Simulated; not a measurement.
# AlGaAs2: vibrational, elastic and dielectric response, part 2 of 4

This session takes AlGaAs2 and sets out to derive Grüneisen parameters and follow cell and modes under pressure.

DFT PBEsol, scalar-relativistic, plane waves, PAW. The steps go on from the part before.

## (3) The cell under 8 GPa

What is minimised here is the enthalpy; the energy can go up as the cell is squeezed.

input.yaml reads:

```yaml
crystal:
  lattice:
    - [2.0040664929, 1.1570483291, 6.5441842523]
    - [-2.0040664929, 1.1570483291, 6.5441842523]
    - [0.0, -2.3140966583, 6.5441842523]
  atoms:
    - { symbol: Al, position: [0.9997565748, 0.9997565748, 0.9997565748] }
    - { symbol: Ga, position: [0.5001513576, 0.5001513576, 0.5001513576] }
    - { symbol: As, position: [0.1249868052, 0.1249868052, 0.1249868052] }
    - { symbol: As, position: [0.6251062625, 0.6251062625, 0.6251062625] }
basis:
  ecutwfc: 420
kpoints:
  mp_grid: { grid: [12, 12, 12] }
hamiltonian:
  xc: pbesol
scf:
  occupations: { method: fixed }
output:
  forces: true
  stress: true
  eigenvalues: true
relax:
  adjacent_minimum: "off"
  f_tol: 0.001
  max_steps: 60
  cell: { stress_tol: 0.02, p_target: 8.0 }
```

Launch:

```
dft run input.yaml --threads 2 --pin off --max-ram 6144MiB --backend cpu --events-out ev --progress --plain --runs-dir out
```

Log:

```text
Warning: RAYON_NUM_THREADS=2 ignored (pool sized by the plan → 2); use --threads N
basis.fft_grid_basis auto: the FFT boxes are laid along the combinations [[1, 0, -1], [0, 1, -1], [0, 0, 1]] of the cell's own vectors, 4.008, 4.008 and 6.941 Å long. The dense box has 27×27×48 points. Along the cell's own vectors, as sized, it would have 48×48×48, 3.16 times as many. Of the 6 symmetry operations that the crystal satisfies within crystal.symmetry.tolerance (time reversal apart; of a slab, those that keep its plane) the dense box along the cell's own vectors carries 6, and the one as laid loses 4 of those. basis.fft_grid_basis: typed keeps the cell's own vectors: state it where this run's energies or levels are differenced outside the engine with another run's, or held beside a run that keeps those vectors.
Engine: dft, x86_64-unknown-linux-gnu
Pseudopotentials: kind: paw
Pseudopotential: Al, paw, valence charge 3, recommended cutoff 420 eV (normal), Al.paw
Pseudopotential: Ga, paw, valence charge 13, recommended cutoff 420 eV (normal), Ga.paw
Pseudopotential: As, paw, valence charge 15, recommended cutoff 420 eV (normal), As.paw
Functional definition: PBEsol
  exchange = pbesol_x
  correlation = pbesol_c
Crystal: 4 atoms, lattice volume = 91.048 Å³
Basis set: ecut = 420 eV, 1779 PW (Γ), FFT grids on a1−a3, a2−a3, a3, exchange–correlation on 54×54×96 points (8 copies of the dense FFT grid, shifted against one another)
Bands: 28, of which v1, the nominal top of the filled ones, is band 23 counted from 1 (22 counted from 0)
Symmetry: 6 space group operations
Space group: R3m (ITA 160), of the structure as read, at distance tolerance 4.5e-5 Å
k-points: 189 of 1728 (time reversal used)
Non-local potential: Al, projectors of the file, l = 0: 2, l = 1: 2, l = 2: 1
Non-local potential: Ga, projectors of the file, l = 0: 2, l = 1: 2, l = 2: 3, l = 3: 1
Non-local potential: As, projectors of the file, l = 0: 2, l = 1: 2, l = 2: 3, l = 3: 1
PAW form: soft (Blöchl's): semilocal exchange-correlation on the pseudo side does not see the compensation charge
PAW frozen core: Al, regenerated for the run's functional, and the local potential with it (the file was generated under x = pbe(κ = 0.804, μ = 0.2195149727645171), c = pbe(β = 0.06672455060314922))
PAW frozen core: Ga, regenerated for the run's functional, and the local potential with it (the file was generated under x = pbe(κ = 0.804, μ = 0.2195149727645171), c = pbe(β = 0.06672455060314922))
PAW frozen core: As, regenerated for the run's functional, and the local potential with it (the file was generated under x = pbe(κ = 0.804, μ = 0.2195149727645171), c = pbe(β = 0.06672455060314922))
PAW one-centre angular grid: Al, 110 points (default); XC on 64 Gauss nodes
PAW one-centre angular grid: Ga, 590 points (default); XC on 64 Gauss nodes
PAW one-centre angular grid: As, 590 points (default); XC on 64 Gauss nodes
Initial density: superposition of atomic densities (neutral atoms: chi_scale 0, normalization atom), corrected by the library's trained network
Initial wavefunctions: pseudopotential atomic-orbital guess
Functional: x = pbesol(κ = 0.804, μ = 0.12345679012345678), c = pbesol(β = 0.046)
SCF iter   1: F=—  HF=-13895.296443 eV  |F-HF|=—  |Δ(HF+E_count)|=         —  Δρ=3.06e-3  dr2=1.60e-2  ethr=1.77e-3  ⟨swp⟩=5.0  Hψ=19306  notcnv=0  defer=553
preconditioner: auto → Resta (q_TF=auto, 2.435 Å⁻¹)  ε∞=3.5  [insulator: Δε(μ)=0.787 eV  Ē_g=12.495 eV  n_scr=28 (ndim 8)  ℏωp=19.8 eV  f_vac=0.039  ε∞_Penn≈3.5]
SCF iter   2: F=—  HF=-13895.291106 eV  |F-HF|=—  |Δ(HF+E_count)|=   5.34e-3  Δρ=1.65e-3  dr2=4.22e-3  ethr=3.48e-5  ⟨swp⟩=3.0  Hψ=11383  notcnv=0  defer=567
SCF iter   3: F=—  HF=-13895.290504 eV  |F-HF|=—  |Δ(HF+E_count)|=   6.02e-4  Δρ=5.55e-4  dr2=4.44e-4  ethr=9.17e-6  ⟨swp⟩=2.0  Hψ=7939  notcnv=0  defer=567
SCF iter   4: F=—  HF=-13895.290507 eV  |F-HF|=—  |Δ(HF+E_count)|=   2.95e-6  Δρ=2.28e-4  dr2=6.84e-5  ethr=9.64e-7  ⟨swp⟩=2.0  Hψ=7954  notcnv=0  defer=567
SCF iter   5: F=—  HF=-13895.290483 eV  |F-HF|=—  |Δ(HF+E_count)|=   2.45e-5  Δρ=1.12e-4  dr2=1.01e-5  ethr=1.49e-7  ⟨swp⟩=2.0  Hψ=7587  notcnv=0  defer=231
SCF iter   6: F=—  HF=-13895.290494 eV  |F-HF|=—  |Δ(HF+E_count)|=   1.11e-5  Δρ=2.26e-5  dr2=4.60e-7  ethr=2.21e-8  ⟨swp⟩=2.0  Hψ=7560  notcnv=0  defer=243
SCF iter   7: F=-13895.290494 eV  HF=-13895.290494 eV  |F-HF|=3.41e-8  |Δ(HF+E_count)|=   5.84e-7  Δρ=6.19e-6  dr2=3.15e-8  ethr=2.17e-10  ⟨swp⟩=10.0  Hψ=28238  notcnv=0
SCF 1 converged in 7 iterations: F = -13895.290494 eV  dr2 = 3.15e-8
relax step   1: F+E_penalty+E_count = -13895.29049432 eV  Δ(F+E_penalty+E_count) = +0.000e0 eV  max|allowed force component| = 1.408e-4 eV/Å  Δτ_max = 0.0000 Å  P = -0.001 GPa  Ω = 91.048 Å³  (7 SCF iters, dr2 threshold 1.00e-7 eV, accepted)
Crystal: 4 atoms, lattice volume = 82.247 Å³
Basis set: ecut = 420 eV, 1617 PW (Γ), FFT grids on a1−a3, a2−a3, a3, exchange–correlation on 54×54×96 points (8 copies of the dense FFT grid, shifted against one another)
Initial density: handed on by an earlier stage of this run
Initial wavefunctions: those handed on with the density
iter 1 solved again at ethr=5.00e-5 eV; its pass at ethr=3.10e-3 eV (dr2=2.30e-2 eV) is discarded
SCF iter   1: F=—  HF=-13895.072570 eV  |F-HF|=—  |Δ(HF+E_count)|=         —  Δρ=4.54e-3  dr2=2.31e-2  ethr=5.00e-5  ⟨swp⟩=1.1  Hψ=23935  notcnv=0  defer=479
preconditioner: auto → Resta (q_TF=auto, 2.476 Å⁻¹)  ε∞=3.6  [insulator: Δε(μ)=1.166 eV  Ē_g=12.947 eV  n_scr=22 (ndim 8)  ℏωp=20.9 eV  f_vac=0.003  ε∞_Penn≈3.6]
SCF iter   2: F=—  HF=-13895.067726 eV  |F-HF|=—  |Δ(HF+E_count)|=   4.84e-3  Δρ=2.69e-3  dr2=8.03e-3  ethr=5.00e-5  ⟨swp⟩=2.0  Hψ=5484  notcnv=0  defer=567
SCF iter   3: F=—  HF=-13895.066425 eV  |F-HF|=—  |Δ(HF+E_count)|=   1.30e-3  Δρ=4.95e-4  dr2=3.23e-4  ethr=1.75e-5  ⟨swp⟩=2.7  Hψ=8864  notcnv=0  defer=567
SCF iter   4: F=—  HF=-13895.066327 eV  |F-HF|=—  |Δ(HF+E_count)|=   9.79e-5  Δρ=2.54e-4  dr2=5.41e-5  ethr=7.03e-7  ⟨swp⟩=2.0  Hψ=9861  notcnv=0  defer=567
SCF iter   5: F=—  HF=-13895.066370 eV  |F-HF|=—  |Δ(HF+E_count)|=   4.30e-5  Δρ=6.32e-5  dr2=4.14e-6  ethr=1.18e-7  ⟨swp⟩=3.0  Hψ=9571  notcnv=0  defer=567
SCF iter   6: F=-13895.066374 eV  HF=-13895.066374 eV  |F-HF|=3.58e-7  |Δ(HF+E_count)|=   4.10e-6  Δρ=2.06e-5  dr2=2.73e-7  ethr=8.70e-10  ⟨swp⟩=8.1  Hψ=30708  notcnv=0
SCF 2 converged in 6 iterations: F = -13895.066374 eV  dr2 = 2.73e-7
relax step   2: F+E_penalty+E_count = -13895.06637412 eV  Δ(F+E_penalty+E_count) = +2.241e-1 eV  max|allowed force component| = 1.539e-2 eV/Å  Δτ_max = 0.0005 Å  P = +9.006 GPa  Ω = 82.247 Å³  energy of the carried Pulay correction = +1.659e-3 eV  (6 SCF iters, dr2 threshold 4.00e-7 eV, accepted)
Crystal: 4 atoms, lattice volume = 83.144 Å³
Basis set: ecut = 420 eV, 1665 PW (Γ), FFT grids on a1−a3, a2−a3, a3, exchange–correlation on 54×54×96 points (8 copies of the dense FFT grid, shifted against one another)
iter 1 solved again at ethr=6.81e-7 eV; its pass at ethr=3.10e-3 eV (dr2=3.13e-4 eV) is discarded
SCF iter   1: F=—  HF=-13895.113474 eV  |F-HF|=—  |Δ(HF+E_count)|=         —  Δρ=5.14e-4  dr2=2.97e-4  ethr=6.81e-7  ⟨swp⟩=2.0  Hψ=22869  notcnv=0  defer=567
preconditioner: auto → Resta (q_TF=auto, 2.472 Å⁻¹)  ε∞=3.6  [insulator: Δε(μ)=1.150 eV  Ē_g=12.881 eV  n_scr=22 (ndim 8)  ℏωp=20.8 eV  f_vac=0.016  ε∞_Penn≈3.6]
SCF iter   2: F=—  HF=-13895.113411 eV  |F-HF|=—  |Δ(HF+E_count)|=   6.27e-5  Δρ=3.05e-4  dr2=1.02e-4  ethr=6.45e-7  ⟨swp⟩=1.0  Hψ=5113  notcnv=0  defer=567
SCF iter   3: F=—  HF=-13895.113397 eV  |F-HF|=—  |Δ(HF+E_count)|=   1.40e-5  Δρ=6.14e-5  dr2=5.09e-6  ethr=2.22e-7  ⟨swp⟩=3.0  Hψ=9490  notcnv=0  defer=567
SCF iter   4: F=—  HF=-13895.113396 eV  |F-HF|=—  |Δ(HF+E_count)|=   1.45e-6  Δρ=2.91e-5  dr2=7.45e-7  ethr=1.11e-8  ⟨swp⟩=2.0  Hψ=9450  notcnv=0  defer=567
SCF iter   5: F=-13895.113396 eV  HF=-13895.113396 eV  |F-HF|=1.75e-8  |Δ(HF+E_count)|=   6.10e-7  Δρ=1.06e-5  dr2=9.67e-8  ethr=8.70e-10  ⟨swp⟩=8.3  Hψ=27963  notcnv=0
SCF 3 converged in 5 iterations: F = -13895.113396 eV  dr2 = 9.67e-8
relax step   3: F+E_penalty+E_count = -13895.11339633 eV  Δ(F+E_penalty+E_count) = -4.702e-2 eV  max|allowed force component| = 8.458e-4 eV/Å  Δτ_max = 0.0009 Å  P = +7.856 GPa  Ω = 83.144 Å³  energy of the carried Pulay correction = +1.482e-3 eV  (5 SCF iters, dr2 threshold 4.00e-7 eV, accepted)
Crystal: 4 atoms, lattice volume = 83.031 Å³
iter 1 solved again at ethr=1.01e-8 eV; its pass at ethr=3.10e-3 eV (dr2=4.63e-6 eV) is discarded
SCF iter   1: F=—  HF=-13895.107813 eV  |F-HF|=—  |Δ(HF+E_count)|=         —  Δρ=6.60e-5  dr2=4.50e-6  ethr=1.01e-8  ⟨swp⟩=2.0  Hψ=22491  notcnv=0  defer=189
preconditioner: auto → Resta (q_TF=auto, 2.473 Å⁻¹)  ε∞=3.6  [insulator: Δε(μ)=1.151 eV  Ē_g=12.888 eV  n_scr=22 (ndim 8)  ℏωp=20.8 eV  f_vac=0.014  ε∞_Penn≈3.6]
SCF iter   2: F=—  HF=-13895.107809 eV  |F-HF|=—  |Δ(HF+E_count)|=   3.57e-6  Δρ=3.76e-5  dr2=1.40e-6  ethr=9.79e-9  ⟨swp⟩=2.2  Hψ=6108  notcnv=0  defer=189
SCF iter   3: F=—  HF=-13895.107809 eV  |F-HF|=—  |Δ(HF+E_count)|=   2.53e-7  Δρ=1.16e-5  dr2=1.23e-7  ethr=3.04e-9  ⟨swp⟩=2.0  Hψ=7522  notcnv=0  defer=189
SCF iter   4: F=-13895.107809 eV  HF=-13895.107809 eV  |F-HF|=4.42e-10  |Δ(HF+E_count)|=   7.83e-8  Δρ=3.91e-6  dr2=1.54e-8  ethr=1.15e-10  ⟨swp⟩=7.1  Hψ=26127  notcnv=0
SCF 4 converged in 4 iterations: F = -13895.107809 eV  dr2 = 1.54e-8
relax step   4: F+E_penalty+E_count = -13895.10780862 eV  Δ(F+E_penalty+E_count) = +5.588e-3 eV  max|allowed force component| = 9.499e-5 eV/Å  Δτ_max = 0.0001 Å  P = +7.998 GPa  Ω = 83.031 Å³  energy of the carried Pulay correction = +1.505e-3 eV  (4 SCF iters, dr2 threshold 5.28e-8 eV, accepted)
Basis set: ecut = 420 eV, 1665 PW (Γ), FFT grids on a1−a3, a2−a3, a3, exchange–correlation on 54×54×90 points (8 copies of the dense FFT grid, shifted against one another)
Initial wavefunctions: pseudopotential atomic-orbital guess (no wavefunctions were taken with the density)
iter 1 solved again at ethr=1.30e-7 eV; its pass at ethr=3.10e-3 eV (dr2=6.00e-5 eV) is discarded
SCF iter   1: F=—  HF=-13895.106611 eV  |F-HF|=—  |Δ(HF+E_count)|=         —  Δρ=6.75e-5  dr2=1.12e-6  ethr=1.30e-7  ⟨swp⟩=2.2  Hψ=31024  notcnv=0  defer=567
preconditioner: auto → Resta (q_TF=auto, 2.473 Å⁻¹)  ε∞=3.6  [insulator: Δε(μ)=1.150 eV  Ē_g=12.890 eV  n_scr=22 (ndim 8)  ℏωp=20.8 eV  f_vac=0.015  ε∞_Penn≈3.6]
SCF iter   2: F=—  HF=-13895.106570 eV  |F-HF|=—  |Δ(HF+E_count)|=   4.10e-5  Δρ=6.28e-5  dr2=1.46e-6  ethr=2.44e-9  ⟨swp⟩=2.0  Hψ=9450  notcnv=0  defer=505
SCF iter   3: F=—  HF=-13895.106570 eV  |F-HF|=—  |Δ(HF+E_count)|=   1.23e-7  Δρ=1.48e-5  dr2=7.39e-8  ethr=2.44e-9  ⟨swp⟩=2.0  Hψ=6761  notcnv=0  defer=503
SCF iter   4: F=—  HF=-13895.106570 eV  |F-HF|=—  |Δ(HF+E_count)|=   1.02e-7  Δρ=3.56e-6  dr2=7.02e-9  ethr=1.61e-10  ⟨swp⟩=2.0  Hψ=7560  notcnv=0  defer=504
SCF iter   5: F=—  HF=-13895.106570 eV  |F-HF|=—  |Δ(HF+E_count)|=   2.94e-9  Δρ=1.40e-6  dr2=6.99e-10  ethr=1.53e-11  ⟨swp⟩=2.0  Hψ=9449  notcnv=0  defer=504
SCF iter   6: F=—  HF=-13895.106570 eV  |F-HF|=—  |Δ(HF+E_count)|=   1.97e-9  Δρ=2.52e-7  dr2=2.98e-11  ethr=1.52e-12  ⟨swp⟩=2.0  Hψ=8949  notcnv=0  defer=504
SCF iter   7: F=-13895.106570 eV  HF=-13895.106570 eV  |F-HF|=0.00e0  |Δ(HF+E_count)|=  1.09e-11  Δρ=4.44e-8  dr2=2.22e-12  ethr=1.00e-12  ⟨swp⟩=10.3  Hψ=32335  notcnv=0
SCF 5 converged in 7 iterations: F = -13895.106570 eV  dr2 = 2.22e-12
relax step   5: F+E_penalty+E_count = -13895.10657004 eV  Δ(F+E_penalty+E_count) = +1.239e-3 eV  max|allowed force component| = 1.018e-4 eV/Å  Δτ_max = 0.0000 Å  P = +7.989 GPa  Ω = 83.031 Å³  stress off target by 1.18e-2 GPa  SCF on the basis re-selected at this cell (its energy is not comparable with the rows above)  (7 SCF iters)
basis re-selected at this cell: Δ(F+E_penalty+E_count) = +1.239e-3 eV, ΔP = -0.010 GPa vs the last step (what re-selecting the basis moved, of the pressure what is left beyond the Pulay correction that the steps carried, after the strain that the cell walked since its last selection, with what the two solves' SCF thresholds leave and, on support functions, any second-order correction that the steps lacked; it is no measure of the basis error at this ecutwfc). The dense FFT grid was sized anew with the basis: this SCF ran on 27×27×45 points, the steps before it on 27×27×48, so part of this shift can come from that change (see relax.cell in the input reference). This SCF's stress stands 1.18e-2 GPa from its target on what of the cell is left free (relax.cell.stress_tol is 2.00e-2 GPa) and its largest allowed force component is 1.02e-4 eV/Å (relax.f_tol is 1.00e-3 eV/Å): within both
SCF converged after 7 iterations
Free energy (F): -13895.106570 eV
Harris-Foulkes:  -13895.106570 eV  (|F-HF|=0.00e0)
Internal energy: -13895.106570 eV  (E = F + TS)
E sigma→0 (E₀):  -13895.106570 eV
Fermi energy:    8.273257 eV
--- Per-component energies (eV) ---
  E_band       = -547.623712
  E_kinetic    = 351.426783
  E_local      = -6204.395835  (includes V_loc(G=0)·N_el)
  E_nonlocal   = -899.569443
  E_hartree    = 3203.630295
  E_xc         = -267.926306
  E_vxc        = -249.261581  (∫ρ·V_xc dr)
  E_paw        = -5990.696567  (= ΣΔE_a)
  E_vpaw       = 46.915903  (= ΣTr[D̂ρ^β])
  E_aug_tail   = -0.000115  (compensation charges beyond the density's cutoff)
  E_ewald      = -4090.390358
  E_core_change = 2.814974  (= ΣΔE_core)
  E_smearing   = -0.000000  (= −TS)
  E_closure    = 0.000000  (closes the sum)
  Σ components = -13895.106570   (vs F -13895.106570, Δ=0.00e0)
--- Forces (eV/Å), atoms counted from 1 ---
  atom   1  Al     0.00000000     0.00000000    -0.00010209
  atom   2  Ga     0.00000000    -0.00000000     0.00000361
  atom   3  As    -0.00000000    -0.00000000     0.00003500
  atom   4  As    -0.00000000    -0.00000000     0.00006225
  max |Σ_I F_I| component: 1.23e-6 eV/Å
--- Stress (GPa, compression-positive) ---
        7.988666       0.000000      -0.000000
        0.000000       7.988666       0.000000
       -0.000000       0.000000       7.988175
  P = ⅓ Tr σ = 7.9885 GPa (79.885 kbar)
--- Band table (eV; the first three rows and the last of 189) ---
  k-point 0: bands = ["-26.6796", "-26.6796", "-26.6551", "-26.6509", "-26.6509", "-26.5080", "-26.4931", "-26.4931", "-26.4736", "-26.4736", "-6.5203", "-6.4464", "-6.4464", "-6.3610", "-6.3610", "-4.6576", "-2.7776", "1.6808", "7.1658", "7.1658", "8.2476", "8.2733", "8.2733", "9.6132", "10.6330", "12.3292", "12.3306", "12.3306"]
  k-point 1: bands = ["-26.6797", "-26.6795", "-26.6550", "-26.6510", "-26.6509", "-26.5079", "-26.4932", "-26.4931", "-26.4736", "-26.4734", "-6.5203", "-6.4500", "-6.4439", "-6.3624", "-6.3608", "-4.5788", "-2.7286", "1.7456", "6.5493", "7.0639", "7.4565", "8.0743", "8.1260", "10.3032", "11.1404", "12.1784", "12.6068", "12.6134"]
  k-point 2: bands = ["-26.6797", "-26.6791", "-26.6548", "-26.6511", "-26.6509", "-26.5077", "-26.4933", "-26.4931", "-26.4736", "-26.4731", "-6.5228", "-6.4566", "-6.4372", "-6.3662", "-6.3601", "-4.3478", "-2.5911", "1.9207", "5.4361", "6.1884", "6.8179", "7.6233", "7.7473", "10.9225", "11.5939", "11.9954", "12.9989", "13.2805"]
  k-point 188: bands = ["-26.6796", "-26.6796", "-26.6551", "-26.6509", "-26.6509", "-26.5080", "-26.4931", "-26.4931", "-26.4736", "-26.4736", "-6.5242", "-6.4465", "-6.4465", "-6.3609", "-6.3609", "-4.1227", "-3.7145", "3.9947", "4.6276", "7.4633", "7.4633", "7.7786", "7.7786", "10.1946", "10.9170", "13.0173", "13.0173", "13.1935"]
--- Relaxed structure (4 steps of the walk, 4 accepted, 1 SCFs on fresh bases) ---
  F+E_penalty+E_count = -13895.10657004 eV   max|allowed force component| = 1.018e-4 eV/Å   (the final SCF, on the basis selected at the relaxed cell)
  cell:  # Å, volume = 83.0308 Å³
    - [1.9434676629776189, 1.122061578365299, 6.345911984827113]
    - [-1.9434676629776189, 1.122061578365299, 6.345911984827113]
    - [3.69852549724459e-33, -2.244123156779084, 6.3459119848185415]
  atoms:
    - { symbol: Al, position: [0.9997923831836169, 0.9997923831836169, 0.9997923831836166] }
    - { symbol: Ga, position: [0.5001150848106913, 0.5001150848106913, 0.5001150848106913] }
    - { symbol: As, position: [0.1250140101353755, 0.1250140101353755, 0.12501401013537547] }
    - { symbol: As, position: [0.6250795219703164, 0.6250795219703164, 0.6250795219703164] }
```

It took 97 s on 2 threads of Intel Xeon Platinum 8259CL at 2.50GHz (Skylake/Cascade Lake), shared host; peak memory 0.73 GiB.

Relaxation path:

| step | E - E(step 1) (eV/cell) | largest force component (eV/Å) | pressure (GPa) | volume (Å³) |
| --- | --- | --- | --- | --- |
| 1 | 0.0000 | 0.0001 | 0.00 | 91.05 |
| 2 | 0.2241 | 0.0154 | 9.01 | 82.25 |
| 3 | 0.1771 | 0.0008 | 7.86 | 83.14 |
| 4 | 0.1827 | 0.0001 | 8.00 | 83.03 |
| 5 | 0.1839 | 0.0001 | 7.99 | 83.03 |

Step 1 is the start. Step 5 repeats the geometry before it on a plane-wave basis chosen anew for that cell, so its energy need not be comparable with the rows above.

Lengths and angles in the start's conventional setting:

«Before» is this run's own start.

|  | before | after | change |
| --- | --- | --- | --- |
| a (Å) | 4.008 | 3.887 | -3.0 % |
| b (Å) | 4.008 | 3.887 | -3.0 % |
| c (Å) | 19.633 | 19.038 | -3.0 % |
| volume (Å³/atom) | 22.76 | 20.76 | -8.8 % |
| shortest distance (Å) | 2.452 | 2.378 | -3.0 % |
| space group (0.01 Å) | R3m | R3m | same |

The run keeps the 6 symmetry operations of the start, so it could not have lowered the symmetry.

## (4) Phonons at Γ at 8 GPa

input.yaml reads:

```yaml
crystal:
  lattice:
    - [1.943467663, 1.1220615784, 6.3459119848]
    - [-1.943467663, 1.1220615784, 6.3459119848]
    - [0.0, -2.2441231568, 6.3459119848]
  atoms:
    - { symbol: Al, position: [0.9997923832, 0.9997923832, 0.9997923832] }
    - { symbol: Ga, position: [0.5001150848, 0.5001150848, 0.5001150848] }
    - { symbol: As, position: [0.1250140101, 0.1250140101, 0.1250140101] }
    - { symbol: As, position: [0.625079522, 0.625079522, 0.625079522] }
basis:
  ecutwfc: 420
kpoints:
  mp_grid: { grid: [12, 12, 12] }
hamiltonian:
  xc: pbesol
scf:
  occupations: { method: fixed }
output:
  eigenvalues: true
phonons:
  method: dfpt
  dielectric: true
  rigid_motions: translations
  eigenvectors: true
```

Launch:

```
dft run input.yaml --threads 2 --pin off --max-ram 6144MiB --backend cpu --events-out ev --progress --plain --runs-dir out
```

Log:

```text
Warning: RAYON_NUM_THREADS=2 ignored (pool sized by the plan → 2); use --threads N
[... 8 set-up lines as earlier in the session ...]
Crystal: 4 atoms, lattice volume = 83.031 Å³
Basis set: ecut = 420 eV, 1665 PW (Γ), exchange–correlation on 90×90×90 points (8 copies of the dense FFT grid, shifted against one another)
Bands: 28, of which v1, the nominal top of the filled ones, is band 23 counted from 1 (22 counted from 0)
[... 1 set-up line as earlier in the session ...]
k-points: 476 of 1728 (irreducible under 2 space group operations, time reversal used)
[... 13 set-up lines as earlier in the session ...]
SCF iter   1: F=—  HF=-13895.112250 eV  |F-HF|=—  |Δ(HF+E_count)|=         —  Δρ=2.89e-3  dr2=1.23e-2  ethr=1.77e-3  ⟨swp⟩=5.0  Hψ=48881  notcnv=0  defer=1412
preconditioner: auto → Resta (q_TF=auto, 2.473 Å⁻¹)  ε∞=3.6  [insulator: Δε(μ)=1.129 eV  Ē_g=12.883 eV  n_scr=22 (ndim 8)  ℏωp=20.8 eV  f_vac=0.022  ε∞_Penn≈3.6]
SCF iter   2: F=—  HF=-13895.107152 eV  |F-HF|=—  |Δ(HF+E_count)|=   5.10e-3  Δρ=1.58e-3  dr2=3.32e-3  ethr=2.68e-5  ⟨swp⟩=3.0  Hψ=29038  notcnv=0  defer=1428
SCF iter   3: F=—  HF=-13895.106592 eV  |F-HF|=—  |Δ(HF+E_count)|=   5.60e-4  Δρ=5.29e-4  dr2=3.64e-4  ethr=7.22e-6  ⟨swp⟩=2.0  Hψ=19998  notcnv=0  defer=1428
SCF iter   4: F=—  HF=-13895.106563 eV  |F-HF|=—  |Δ(HF+E_count)|=   2.84e-5  Δρ=2.06e-4  dr2=5.12e-5  ethr=7.90e-7  ⟨swp⟩=2.0  Hψ=20111  notcnv=0  defer=1428
SCF iter   5: F=—  HF=-13895.106556 eV  |F-HF|=—  |Δ(HF+E_count)|=   7.84e-6  Δρ=1.16e-4  dr2=8.89e-6  ethr=1.11e-7  ⟨swp⟩=2.0  Hψ=19038  notcnv=0  defer=545
SCF iter   6: F=—  HF=-13895.106563 eV  |F-HF|=—  |Δ(HF+E_count)|=   7.82e-6  Δρ=2.02e-5  dr2=3.68e-7  ethr=1.93e-8  ⟨swp⟩=2.0  Hψ=19037  notcnv=0  defer=496
SCF iter   7: F=—  HF=-13895.106570 eV  |F-HF|=—  |Δ(HF+E_count)|=   6.58e-6  Δρ=5.86e-6  dr2=2.20e-8  ethr=8.01e-10  ⟨swp⟩=2.0  Hψ=22585  notcnv=0  defer=492
SCF iter   8: F=—  HF=-13895.106570 eV  |F-HF|=—  |Δ(HF+E_count)|=   3.83e-8  Δρ=1.30e-6  dr2=1.65e-9  ethr=4.77e-11  ⟨swp⟩=2.0  Hψ=22153  notcnv=0  defer=492
SCF iter   9: F=—  HF=-13895.106570 eV  |F-HF|=—  |Δ(HF+E_count)|=  2.98e-10  Δρ=5.18e-7  dr2=2.16e-10  ethr=3.59e-12  ⟨swp⟩=2.0  Hψ=23800  notcnv=0  defer=492
SCF iter  10: F=-13895.106570 eV  HF=-13895.106570 eV  |F-HF|=1.27e-11  |Δ(HF+E_count)|=  1.44e-10  Δρ=1.36e-7  dr2=2.04e-11  ethr=1.00e-12  ⟨swp⟩=11.3  Hψ=89238  notcnv=0
SCF 1 converged in 10 iterations: F = -13895.106570 eV  dr2 = 2.04e-11
NSCF: frozen V_eff on 5 k-points
DFPT response loops at Γ: preconditioner auto → Resta (q_TF=auto, 2.473 Å⁻¹)  ε∞=7.2 (no band partly filled); β = 1.00, the filter's whole step (`scf.mixing.beta` (0.50) is not read by the response loops at its default; to damp them type it under 1.00, their step now; it binds the ground state too); Broyden in place of MSR1
```

Run time: 12 min. Hardware: 2 threads of Intel Xeon Platinum 8259CL at 2.50GHz (Skylake/Cascade Lake), shared host.

Time ran out before the run ended; nothing from it is used below.

[end of part 2 of 4]
